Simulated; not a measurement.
# MoS2: a relaxation, part 3 of 3

This session takes MoS2 and sets out to find the bulk's equilibrium cell, then relax bulk Ti.

DFT LDA, scalar-relativistic, plane waves, PAW.

## Step 8: A loose first relaxation (Ti)

File input.yaml:

```yaml
crystal:
  lattice:
    - [2.93573192, 0.0, 0.0]
    - [-1.46786596, 2.54241842, 0.0]
    - [0.0, 0.0, 4.64085615]
  atoms:
    - { symbol: Ti, position: [0.33333333, 0.66666667, 0.25] }
    - { symbol: Ti, position: [0.66666667, 0.33333333, 0.75] }
basis:
  ecutwfc: 420
kpoints:
  mp_grid: { grid: [6, 6, 4] }
hamiltonian:
  xc: lda
scf:
  occupations: { method: gaussian, width: 0.1 }
output:
  forces: true
  stress: true
  eigenvalues: true
relax:
  adjacent_minimum: "off"
  f_tol: 0.05
  max_steps: 80
  cell: { stress_tol: 0.5 }
```

Launch:

```console
$ dft run input.yaml --threads 8 --pin off --max-ram 28672MiB --backend cpu --events-out ev --progress --plain --runs-dir out
```

Standard output:

```text
Warning: RAYON_NUM_THREADS=8 ignored (pool sized by the plan → 8); use --threads N
Engine: dft, x86_64-unknown-linux-gnu
Pseudopotentials: kind: paw
Pseudopotential: Ti, paw, valence charge 12, recommended cutoff 420 eV (normal), Ti.paw
Functional definition: SPW92
  exchange = slater_x
  correlation = pw_c
Crystal: 2 atoms, lattice volume = 34.639 Å³
Basis set: ecut = 420 eV, 687 PW (Γ)
Bands: 16, of which v1, the nominal top of the filled ones, is band 12 counted from 1 (11 counted from 0)
Symmetry: 24 space group operations
Space group: P63/mmc (ITA 194), of the structure as read, at distance tolerance 3.3e-5 Å
k-points: 21 of 144
Non-local potential: Ti, projectors of the file, l = 0: 3, l = 1: 2, l = 2: 3, l = 3: 1
PAW form: soft (Blöchl's): semilocal exchange-correlation on the pseudo side does not see the compensation charge
PAW frozen core: Ti, regenerated for the run's functional, and the local potential with it (the file was generated under x = pbe(κ = 0.804, μ = 0.2195149727645171), c = pbe(β = 0.06672455060314922))
PAW one-centre angular grid: Ti, 590 points (default); XC on 64 Gauss nodes
Initial density: superposition of atomic densities (neutral atoms: chi_scale 0, normalization atom), corrected by the library's trained network
Initial wavefunctions: pseudopotential atomic-orbital guess
Functional: x = slater, c = lda
SCF iter   1: F=—  HF=-4900.530863 eV  |F-HF|=—  |Δ(HF+E_count)|=         —  Δρ=6.72e-3  dr2=6.25e-3  ethr=1.77e-3  ⟨swp⟩=3.8  Hψ=1372  notcnv=0
preconditioner: auto → none  [metal: Δε(μ)=0.061 eV  Ē_g=2.798 eV  σ=0.100 eV  W_gap=0.32  n_scr=8 (ndim 8)  ℏωp=17.8 eV  f_vac=0.000  D(μ)=3.18/eV (n_scr^D=36)  sad-step TF]
SCF iter   2: F=—  HF=-4900.529290 eV  |F-HF|=—  |Δ(HF+E_count)|=   1.57e-3  Δρ=3.22e-3  dr2=1.34e-3  ethr=2.60e-5  ⟨swp⟩=1.0  Hψ=504  notcnv=0
SCF iter   3: F=—  HF=-4900.529283 eV  |F-HF|=—  |Δ(HF+E_count)|=   7.30e-6  Δρ=4.86e-4  dr2=3.05e-5  ethr=5.57e-6  ⟨swp⟩=2.2  Hψ=536  notcnv=0
SCF iter   4: F=—  HF=-4900.529288 eV  |F-HF|=—  |Δ(HF+E_count)|=   5.02e-6  Δρ=6.67e-5  dr2=1.38e-6  ethr=1.27e-7  ⟨swp⟩=2.2  Hψ=459  notcnv=0
iter 5 did not close the SCF: its close was put off for the readings that it lacked (scf_convergence_deferred on its scf_iter line)
SCF iter   5: F=-4900.529288 eV  HF=-4900.529288 eV  |F-HF|=1.38e-8  |Δ(HF+E_count)|=   4.09e-7  Δρ=7.40e-6  dr2=7.76e-9  ethr=5.74e-9  ⟨swp⟩=2.9  Hψ=603  notcnv=0
SCF iter   6: F=-4900.529288 eV  HF=-4900.529288 eV  |F-HF|=1.82e-12  |Δ(HF+E_count)|=   1.55e-8  Δρ=9.56e-7  dr2=1.79e-10  ethr=3.23e-11  ⟨swp⟩=1.3  Hψ=1054  notcnv=0
SCF 1 converged in 6 iterations: F = -4900.529288 eV  dr2 = 1.79e-10
relax step   1: F+E_penalty+E_count = -4900.52928772 eV  Δ(F+E_penalty+E_count) = +0.000e0 eV  max|allowed force component| = 4.163e-16 eV/Å  Δτ_max = 0.0000 Å  P = -8.181 GPa  Ω = 34.639 Å³  (6 SCF iters, dr2 threshold 1.00e-7 eV, accepted)
Crystal: 2 atoms, lattice volume = 30.158 Å³
Basis set: ecut = 420 eV, 603 PW (Γ)
Initial density: handed on by an earlier stage of this run
Initial wavefunctions: those handed on with the density
iter 1 solved again at ethr=2.78e-5 eV; its pass at ethr=3.10e-3 eV (dr2=6.67e-3 eV) is discarded
SCF iter   1: F=—  HF=-4900.543639 eV  |F-HF|=—  |Δ(HF+E_count)|=         —  Δρ=5.12e-3  dr2=6.93e-3  ethr=2.78e-5  ⟨swp⟩=1.0  Hψ=2143  notcnv=0
preconditioner: auto → none  [metal: Δε(μ)=0.076 eV  Ē_g=3.160 eV  σ=0.100 eV  W_gap=0.37  n_scr=8 (ndim 8)  ℏωp=19.1 eV  f_vac=0.000  D(μ)=2.65/eV (n_scr^D=34)]
SCF iter   2: F=—  HF=-4900.543231 eV  |F-HF|=—  |Δ(HF+E_count)|=   4.08e-4  Δρ=1.90e-3  dr2=3.69e-4  ethr=2.78e-5  ⟨swp⟩=2.9  Hψ=586  notcnv=0
SCF iter   3: F=—  HF=-4900.543841 eV  |F-HF|=—  |Δ(HF+E_count)|=   6.10e-4  Δρ=5.43e-4  dr2=2.91e-5  ethr=1.54e-6  ⟨swp⟩=2.1  Hψ=431  notcnv=0
SCF iter   4: F=—  HF=-4900.543947 eV  |F-HF|=—  |Δ(HF+E_count)|=   1.06e-4  Δρ=6.53e-5  dr2=1.16e-6  ethr=1.21e-7  ⟨swp⟩=2.0  Hψ=415  notcnv=0
iter 5 did not close the SCF: its close was put off for the readings that it lacked (scf_convergence_deferred on its scf_iter line)
SCF iter   5: F=-4900.543947 eV  HF=-4900.543947 eV  |F-HF|=2.37e-8  |Δ(HF+E_count)|=   1.86e-7  Δρ=1.22e-5  dr2=2.75e-8  ethr=4.83e-9  ⟨swp⟩=2.0  Hψ=419  notcnv=0
SCF iter   6: F=-4900.543947 eV  HF=-4900.543947 eV  |F-HF|=8.64e-11  |Δ(HF+E_count)|=   1.44e-8  Δρ=8.46e-7  dr2=5.36e-11  ethr=1.15e-10  ⟨swp⟩=1.3  Hψ=1024  notcnv=0
SCF 2 converged in 6 iterations: F = -4900.543947 eV  dr2 = 5.36e-11
relax step   2: F+E_penalty+E_count = -4900.54394661 eV  Δ(F+E_penalty+E_count) = -1.466e-2 eV  max|allowed force component| = 4.441e-16 eV/Å  Δτ_max = 0.0000 Å  P = +9.127 GPa  Ω = 30.158 Å³  energy of the carried Pulay correction = +9.783e-4 eV  (6 SCF iters, dr2 threshold 2.00e-7 eV, accepted)
Crystal: 2 atoms, lattice volume = 32.361 Å³
Basis set: ecut = 420 eV, 615 PW (Γ)
iter 1 solved again at ethr=7.76e-6 eV; its pass at ethr=3.10e-3 eV (dr2=1.86e-3 eV) is discarded
SCF iter   1: F=—  HF=-4900.596924 eV  |F-HF|=—  |Δ(HF+E_count)|=         —  Δρ=2.56e-3  dr2=1.94e-3  ethr=7.76e-6  ⟨swp⟩=1.0  Hψ=2134  notcnv=0
preconditioner: auto → none  [metal: Δε(μ)=0.089 eV  Ē_g=2.941 eV  σ=0.100 eV  W_gap=0.42  n_scr=8 (ndim 8)  ℏωp=18.5 eV  f_vac=0.000  D(μ)=2.93/eV (n_scr^D=34)]
SCF iter   2: F=—  HF=-4900.596880 eV  |F-HF|=—  |Δ(HF+E_count)|=   4.38e-5  Δρ=9.94e-4  dr2=1.13e-4  ethr=7.76e-6  ⟨swp⟩=2.3  Hψ=489  notcnv=0
SCF iter   3: F=—  HF=-4900.597055 eV  |F-HF|=—  |Δ(HF+E_count)|=   1.75e-4  Δρ=2.86e-4  dr2=9.36e-6  ethr=4.73e-7  ⟨swp⟩=2.1  Hψ=424  notcnv=0
SCF iter   4: F=—  HF=-4900.597086 eV  |F-HF|=—  |Δ(HF+E_count)|=   3.14e-5  Δρ=3.15e-5  dr2=2.94e-7  ethr=3.90e-8  ⟨swp⟩=2.0  Hψ=422  notcnv=0
iter 5 did not close the SCF: its close was put off for the readings that it lacked (scf_convergence_deferred on its scf_iter line)
SCF iter   5: F=-4900.597086 eV  HF=-4900.597086 eV  |F-HF|=8.25e-9  |Δ(HF+E_count)|=   5.67e-8  Δρ=7.12e-6  dr2=9.86e-9  ethr=1.22e-9  ⟨swp⟩=2.0  Hψ=428  notcnv=0
SCF iter   6: F=-4900.597086 eV  HF=-4900.597086 eV  |F-HF|=1.55e-11  |Δ(HF+E_count)|=   4.88e-9  Δρ=4.50e-7  dr2=1.20e-11  ethr=4.11e-11  ⟨swp⟩=1.3  Hψ=1013  notcnv=0
SCF 3 converged in 6 iterations: F = -4900.597086 eV  dr2 = 1.20e-11
relax step   3: F+E_penalty+E_count = -4900.59708632 eV  Δ(F+E_penalty+E_count) = -5.314e-2 eV  max|allowed force component| = 4.441e-16 eV/Å  Δτ_max = 0.0000 Å  P = -0.771 GPa  Ω = 32.361 Å³  energy of the carried Pulay correction = +4.814e-4 eV  (6 SCF iters, dr2 threshold 2.00e-7 eV, accepted)
Crystal: 2 atoms, lattice volume = 32.174 Å³
iter 1 solved again at ethr=3.34e-8 eV; its pass at ethr=3.10e-3 eV (dr2=8.01e-6 eV) is discarded
SCF iter   1: F=—  HF=-4900.597714 eV  |F-HF|=—  |Δ(HF+E_count)|=         —  Δρ=2.40e-4  dr2=1.44e-5  ethr=3.34e-8  ⟨swp⟩=2.1  Hψ=2137  notcnv=0
preconditioner: auto → none  [metal: Δε(μ)=0.090 eV  Ē_g=2.970 eV  σ=0.100 eV  W_gap=0.43  n_scr=8 (ndim 8)  ℏωp=18.5 eV  f_vac=0.000  D(μ)=2.89/eV (n_scr^D=34)]
SCF iter   2: F=—  HF=-4900.597713 eV  |F-HF|=—  |Δ(HF+E_count)|=   9.66e-7  Δρ=9.79e-5  dr2=9.85e-7  ethr=3.34e-8  ⟨swp⟩=2.6  Hψ=568  notcnv=0
iter 3 did not close the SCF: its close was put off for the readings that it lacked (scf_convergence_deferred on its scf_iter line)
SCF iter   3: F=-4900.597714 eV  HF=-4900.597714 eV  |F-HF|=1.49e-7  |Δ(HF+E_count)|=   1.05e-6  Δρ=2.70e-5  dr2=7.39e-8  ethr=4.10e-9  ⟨swp⟩=2.1  Hψ=437  notcnv=0
iter 4 did not close the SCF: its close was put off for the readings that it lacked (scf_convergence_deferred on its scf_iter line)
SCF iter   4: F=-4900.597714 eV  HF=-4900.597714 eV  |F-HF|=4.99e-10  |Δ(HF+E_count)|=   1.69e-7  Δρ=2.79e-6  dr2=2.09e-9  ethr=3.08e-10  ⟨swp⟩=2.0  Hψ=412  notcnv=0
iter 5 did not close the SCF: its close was put off for the readings that it lacked (scf_convergence_deferred on its scf_iter line)
SCF iter   5: F=-4900.597714 eV  HF=-4900.597714 eV  |F-HF|=4.82e-11  |Δ(HF+E_count)|=  6.91e-11  Δρ=5.42e-7  dr2=6.21e-11  ethr=8.73e-12  ⟨swp⟩=2.0  Hψ=416  notcnv=0
SCF iter   6: F=-4900.597714 eV  HF=-4900.597714 eV  |F-HF|=1.82e-12  |Δ(HF+E_count)|=  3.09e-11  Δρ=4.39e-8  dr2=1.87e-13  ethr=1.00e-12  ⟨swp⟩=1.0  Hψ=759  notcnv=0
SCF 4 converged in 6 iterations: F = -4900.597714 eV  dr2 = 1.87e-13
relax step   4: F+E_penalty+E_count = -4900.59771432 eV  Δ(F+E_penalty+E_count) = -6.280e-4 eV  max|allowed force component| = 4.441e-16 eV/Å  Δτ_max = 0.0000 Å  P = -0.052 GPa  Ω = 32.174 Å³  energy of the carried Pulay correction = +5.225e-4 eV  (6 SCF iters, dr2 threshold 2.00e-7 eV, accepted)
Initial wavefunctions: pseudopotential atomic-orbital guess (no wavefunctions were taken with the density)
iter 1 solved again at ethr=4.41e-10 eV; its pass at ethr=3.10e-3 eV (dr2=1.06e-7 eV) is discarded
SCF iter   1: F=—  HF=-4900.597418 eV  |F-HF|=—  |Δ(HF+E_count)|=         —  Δρ=4.50e-5  dr2=6.42e-8  ethr=4.41e-10  ⟨swp⟩=3.1  Hψ=2381  notcnv=0
preconditioner: auto → none  [metal: Δε(μ)=0.090 eV  Ē_g=2.969 eV  σ=0.100 eV  W_gap=0.43  n_scr=8 (ndim 8)  ℏωp=18.5 eV  f_vac=0.000  D(μ)=2.89/eV (n_scr^D=34)]
SCF iter   2: F=—  HF=-4900.597418 eV  |F-HF|=—  |Δ(HF+E_count)|=   1.47e-7  Δρ=2.45e-5  dr2=3.80e-8  ethr=2.68e-10  ⟨swp⟩=2.0  Hψ=588  notcnv=0
SCF iter   3: F=—  HF=-4900.597418 eV  |F-HF|=—  |Δ(HF+E_count)|=   6.20e-8  Δρ=5.47e-6  dr2=8.66e-9  ethr=1.58e-10  ⟨swp⟩=2.0  Hψ=424  notcnv=0
iter 4 did not close the SCF: its close was put off for the readings that it lacked (scf_convergence_deferred on its scf_iter line)
SCF iter   4: F=-4900.597418 eV  HF=-4900.597418 eV  |F-HF|=3.64e-12  |Δ(HF+E_count)|=   3.40e-9  Δρ=3.97e-7  dr2=1.77e-11  ethr=3.61e-11  ⟨swp⟩=2.0  Hψ=530  notcnv=0
iter 5 did not close the SCF: its close was put off for the readings that it lacked (scf_convergence_deferred on its scf_iter line)
SCF iter   5: F=-4900.597418 eV  HF=-4900.597418 eV  |F-HF|=9.09e-13  |Δ(HF+E_count)|=  1.82e-12  Δρ=2.34e-8  dr2=6.46e-14  ethr=1.00e-12  ⟨swp⟩=1.0  Hψ=336  notcnv=0
iter 6 did not close the SCF: its close was put off for the readings that it lacked (scf_convergence_deferred on its scf_iter line)
SCF iter   6: F=-4900.597418 eV  HF=-4900.597418 eV  |F-HF|=9.09e-13  |Δ(HF+E_count)|=  2.73e-12  Δρ=4.00e-9  dr2=2.54e-15  ethr=1.00e-12  ⟨swp⟩=1.0  Hψ=336  notcnv=0
iter 7 did not close the SCF: its close was put off for the readings that it lacked (scf_convergence_deferred on its scf_iter line)
SCF iter   7: F=-4900.597418 eV  HF=-4900.597418 eV  |F-HF|=1.82e-12  |Δ(HF+E_count)|=  2.73e-12  Δρ=8.78e-10  dr2=7.05e-17  ethr=1.00e-12  ⟨swp⟩=1.0  Hψ=336  notcnv=0
SCF iter   8: F=-4900.597418 eV  HF=-4900.597418 eV  |F-HF|=9.09e-13  |Δ(HF+E_count)|=  9.09e-13  Δρ=1.78e-10  dr2=3.85e-18  ethr=1.00e-12  ⟨swp⟩=1.0  Hψ=756  notcnv=0
SCF 5 converged in 8 iterations: F = -4900.597418 eV  dr2 = 3.85e-18
relax step   5: F+E_penalty+E_count = -4900.59741841 eV  Δ(F+E_penalty+E_count) = +2.959e-4 eV  max|allowed force component| = 3.978e-16 eV/Å  Δτ_max = 0.0000 Å  P = -0.073 GPa  Ω = 32.174 Å³  stress off target by 1.66e-1 GPa  SCF on the basis re-selected at this cell (its energy is not comparable with the rows above)  (8 SCF iters)
basis re-selected at this cell: Δ(F+E_penalty+E_count) = +2.959e-4 eV, ΔP = -0.021 GPa vs the last step (what re-selecting the basis moved, of the pressure what is left beyond the Pulay correction that the steps carried, after the strain that the cell walked since its last selection, with what the two solves' SCF thresholds leave and, on support functions, any second-order correction that the steps lacked; it is no measure of the basis error at this ecutwfc). This SCF's stress stands 1.66e-1 GPa from its target on what of the cell is left free (relax.cell.stress_tol is 5.00e-1 GPa) and its largest allowed force component is 3.98e-16 eV/Å (relax.f_tol is 5.00e-2 eV/Å): within both
SCF converged after 8 iterations
Free energy (F): -4900.597418 eV
Harris-Foulkes:  -4900.597418 eV  (|F-HF|=9.09e-13)
Internal energy: -4900.582967 eV  (E = F + TS)
E sigma→0 (E₀):  -4900.590193 eV
Entropy (-TS):   -0.014452 eV (-7.226 meV/atom)
Fermi energy:    14.374640 eV
--- Per-component energies (eV) ---
  E_band       = -284.998336
  E_kinetic    = 548.448141
  E_local      = -1549.206325  (includes V_loc(G=0)·N_el)
  E_nonlocal   = 24.572435
  E_hartree    = 640.094461
  E_xc         = -194.356142
  E_vxc        = -244.635403  (∫ρ·V_xc dr)
  E_paw        = -1998.607144  (= ΣΔE_a)
  E_vpaw       = -344.366321  (= ΣTr[D̂ρ^β])
  E_aug_tail   = 0.000214  (compensation charges beyond the density's cutoff)
  E_ewald      = -2372.180507
  E_core_change = 0.651901  (= ΣΔE_core)
  E_smearing   = -0.014452  (= −TS)
  E_closure    = -0.000000  (closes the sum)
  Σ components = -4900.597418   (vs F -4900.597418, Δ=0.00e0)
--- Forces (eV/Å), atoms counted from 1 ---
  atom   1  Ti     0.00000000     0.00000000     0.00000000
  atom   2  Ti     0.00000000    -0.00000000     0.00000000
  max |Σ_I F_I| component: 3.70e-17 eV/Å
--- Stress (GPa, compression-positive) ---
       -0.166140       0.000000       0.000000
        0.000000      -0.166140       0.000000
        0.000000       0.000000       0.113126
  P = ⅓ Tr σ = -0.0731 GPa (-0.731 kbar)
--- Band table (eV; the first three rows and the last of 21) ---
  k-point 0: bands = ["-41.7989", "-41.6084", "-18.8097", "-17.9718", "-17.9718", "-17.8909", "-17.8472", "-17.8472", "8.0362", "11.4428", "15.1156", "15.1156", "15.1798", "15.3117", "15.6579", "15.6579"]
  k-point 1: bands = ["-41.7714", "-41.6367", "-18.6805", "-18.0312", "-17.9537", "-17.9537", "-17.8656", "-17.8656", "8.5826", "11.1871", "14.5784", "14.8890", "14.9631", "14.9631", "15.3972", "15.3972"]
  k-point 2: bands = ["-41.7045", "-41.7045", "-18.3614", "-18.3614", "-17.9097", "-17.9097", "-17.9097", "-17.9097", "9.9651", "9.9651", "14.3594", "14.3594", "15.0244", "15.0244", "15.0244", "15.0244"]
  k-point 20: bands = ["-41.5830", "-41.5830", "-18.5723", "-18.5723", "-18.3478", "-18.3478", "-18.0190", "-18.0190", "12.9864", "12.9864", "13.1125", "13.1125", "14.1666", "14.1666", "16.0853", "16.0853"]
--- Relaxed structure (4 steps of the walk, 4 accepted, 1 SCFs on fresh bases) ---
  F+E_penalty+E_count = -4900.59741841 eV   max|allowed force component| = 3.978e-16 eV/Å   (the final SCF, on the basis selected at the relaxed cell)
  cell:  # Å, volume = 32.1740 Å³
    - [2.8536065666266524, 2.1005288502357953e-34, 0.0]
    - [-1.4268032833133262, 2.4712957791047723, 0.0]
    - [0.0, 0.0, 4.562319134699942]
  atoms:
    - { symbol: Ti, position: [0.3333333333333333, 0.6666666666666666, 0.25] }
    - { symbol: Ti, position: [0.6666666666666666, 0.3333333333333333, 0.75] }
```

It took 0.66 s on 8 threads of Intel Xeon 6975P-C (Granite Rapids), shared host; peak memory 0.39 GiB.

Relaxation path:

```csv
step,E - E(step 1) (eV/cell),largest force component (eV/Å),pressure (GPa),volume (Å³)
1,0.0000,0.0000,-8.18,34.64
2,-0.0147,0.0000,9.13,30.16
3,-0.0678,0.0000,-0.77,32.36
4,-0.0684,0.0000,-0.05,32.17
5,-0.0681,0.0000,-0.07,32.17
```

Step 1 is the start. Step 5 repeats the geometry before it on a plane-wave basis chosen anew for that cell, so its energy need not be comparable with the rows above.

|  | before | after | change |
| --- | --- | --- | --- |
| a (Å) | 2.936 | 2.854 | -2.8 % |
| b (Å) | 2.936 | 2.854 | -2.8 % |
| c (Å) | 4.641 | 4.562 | -1.7 % |
| volume (Å³/atom) | 17.32 | 16.09 | -7.1 % |
| shortest distance (Å) | 2.874 | 2.814 | -2.1 % |
| space group (0.01 Å) | P6_3/mmc | P6_3/mmc | same |

The run keeps the 24 symmetry operations of the start, so it could not have lowered the symmetry.

## Step 9: The relaxation (Ti)

File input.yaml:

```yaml
crystal:
  lattice:
    - [2.8536065666, 0.0, 0.0]
    - [-1.4268032833, 2.4712957791, 0.0]
    - [0.0, 0.0, 4.5623191347]
  atoms:
    - { symbol: Ti, position: [0.3333333333, 0.6666666667, 0.25] }
    - { symbol: Ti, position: [0.6666666667, 0.3333333333, 0.75] }
basis:
  ecutwfc: 420
kpoints:
  mp_grid: { grid: [18, 18, 10] }
hamiltonian:
  xc: lda
scf:
  occupations: { method: gaussian, width: 0.1 }
output:
  forces: true
  stress: true
  eigenvalues: true
relax:
  adjacent_minimum: "off"
  f_tol: 0.005
  max_steps: 80
  cell: { stress_tol: 0.05 }
```

Launch:

```console
$ dft run input.yaml --threads 8 --pin off --max-ram 28672MiB --backend cpu --events-out ev --progress --plain --runs-dir out
```

Standard output (excerpt; [...] marks lines left out):

```text
Warning: RAYON_NUM_THREADS=8 ignored (pool sized by the plan → 8); use --threads N
[...]
[... 3 set-up lines as earlier in the session ...]
[...]
Crystal: 2 atoms, lattice volume = 32.174 Å³
Basis set: ecut = 420 eV, 615 PW (Γ)
Bands: 16, of which v1, the nominal top of the filled ones, is band 12 counted from 1 (11 counted from 0)
[... 1 set-up line as earlier in the session ...]
[...]
--- Relaxed structure (4 steps of the walk, 4 accepted, 1 SCFs on fresh bases) ---
  F+E_penalty+E_count = -4900.60771525 eV   max|allowed force component| = 3.146e-16 eV/Å   (the final SCF, on the basis selected at the relaxed cell)
  cell:  # Å, volume = 32.2128 Å³
    - [2.863938818945049, 0.0, 0.0]
    - [-1.4319694094725246, 2.480243772090814, 0.0]
    - [0.0, 0.0, 4.5349278418438725]
  atoms:
    - { symbol: Ti, position: [0.3333333333333333, 0.6666666666666666, 0.24999999999999997] }
    - { symbol: Ti, position: [0.6666666666666666, 0.3333333333333333, 0.7499999999999999] }
```

It took 2.3 s on 8 threads of Intel Xeon 6975P-C (Granite Rapids), shared host; peak memory 0.51 GiB.

Step by step:

| step | E - E(step 1) (eV/cell) | largest force component (eV/Å) | pressure (GPa) | volume (Å³) |
| --- | --- | --- | --- | --- |
| 1 | 0.0000 | 0.0000 | 0.13 | 32.17 |
| 2 | -0.0006 | 0.0000 | -0.14 | 32.25 |
| 3 | -0.0007 | 0.0000 | 0.14 | 32.18 |
| 4 | -0.0007 | 0.0000 | 0.00 | 32.21 |
| 5 | -0.0007 | 0.0000 | 0.00 | 32.21 |

Step 1 is the start. Step 5 repeats the geometry before it on a plane-wave basis chosen anew for that cell, so its energy need not be comparable with the rows above.

|  | before | after | change |
| --- | --- | --- | --- |
| a (Å) | 2.854 | 2.864 | +0.4 % |
| b (Å) | 2.854 | 2.864 | +0.4 % |
| c (Å) | 4.562 | 4.535 | -0.6 % |
| volume (Å³/atom) | 16.09 | 16.11 | +0.1 % |
| shortest distance (Å) | 2.814 | 2.806 | -0.3 % |
| space group (0.01 Å) | P6_3/mmc | P6_3/mmc | same |

Forces and stress were held to the start's 24 operations: a distortion of lower symmetry was not tested.

## Step 10: Outcome

The summary covers parts 1 to 3. Changes of volume or cell count from the first structure of part 1.

| quantity | value |
| --- | --- |
| bulk: relaxed cell | a = 3.122 Å, b = 3.122 Å, c = 12.079 Å, α = 90.00°, β = 90.00°, γ = 120.00° |
| bulk: space group (0.01 Å) | P6_3/mmc (No. 194) |
| bulk: volume | 17.00 Å³/atom |
| bulk: formation energy (elements from runs with the same settings, not shown) | -1.01 eV/atom |

**Reading.** Relaxation lowered the bulk's volume by 13.6 %. The shape changed too: the edges of the input's cell moved by -2.2, -2.2, -9.7 %. Measured lattice constant c of MoS2: 12.32 Å (quoted in “Pressure coefficients for direct optical transitions in MoS2, MoSe2, WS2, and WSe2 crystals and semiconductor to metal transitions”, 2016, pmc:4877596). This calculation gives 12.079 Å (-2.0 %). That is the cell relaxed with LDA, without thermal expansion or zero-point motion. Layers here are held mostly by dispersion, which this level lacks, so their spacing and the stiffness across them are unreliable there.
